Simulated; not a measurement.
Something may be wrong with this calculation of NiS.

The input input.yaml:

```yaml
crystal:
  lattice:
    - [3.425, 0.0, 0.0]
    - [-1.7125, 2.966137008, 0.0]
    - [0.0, 0.0, 5.34]
  atoms:
    - { symbol: Ni, position: [0.0, 0.0, 0.5] }
    - { symbol: Ni, position: [0.0, 0.0, 0.0] }
    - { symbol: S, position: [0.6666666667, 0.3333333333, 0.75] }
    - { symbol: S, position: [0.3333333333, 0.6666666667, 0.25] }
hamiltonian:
  xc: pbesol
  pseudopotentials: { kind: paw }
kpoints:
  mp_grid: { grid: [9, 9, 5] }
scf:
  occupations: { method: fermi_dirac, width: 0.05 }
  max_iter: 50
output:
  force: true
  stress: true
  eigenvalues: true
```

Potentials or basis: built-in PAW.

Launch:

```bash
$ dft run input.yaml --threads 2 --pin off --max-ram 5632MiB --backend cpu --events-out ev --progress --plain --runs-dir out
```

Output:

```text
Error: YAML parse error: error: line 20 column 3: unknown field `force`, expected one of write_density, write_potential, write_potential_components, volumetric_format, write_bands, fatbands, populations, hubbard, elf, band_densities, bader, dos, optics, efg, charged_corrections, wannier, polarization, topological_invariants, transmission, current_voltage, crpa, pair_interaction, rpa_energy, embedding, core_levels, xc_energy_on_converged_density, boltztrap, local_orbitals, orbitals, eigenstates, states_by_energy, atomic_orbital_hamiltonian, active_space, given_orbital_levels, support_matrices, forces, stress, cutoff_correction, eigenvalues, band_residual_tolerance, publish_guard_bands
  --> <input>:20:3
   |
18 |   max_iter: 50
19 | output:
20 |   force: true
   |   ^ unknown field `force`, expected one of write_density, write_potential, write_potential_components, volumetric_format, write_bands, fatbands, populations, hubbard, elf, band_densities, bader, dos, optics, efg, charged_corrections, wannier, polarization, topological_invariants, transmission, current_voltage, crpa, pair_interaction, rpa_energy, embedding, core_levels, xc_energy_on_converged_density, boltztrap, local_orbitals, orbitals, eigenstates, states_by_energy, atomic_orbital_hamiltonian, active_space, given_orbital_levels, support_matrices, forces, stress, cutoff_correction, eigenvalues, band_residual_tolerance, publish_guard_bands
21 |   stress: true
22 |   eigenvalues: true
   |
```

How did it end, and where is the flaw?

The input was rejected before any iteration. The input holds a flaw that was put in on purpose: a misspelt key (output.forces = force).
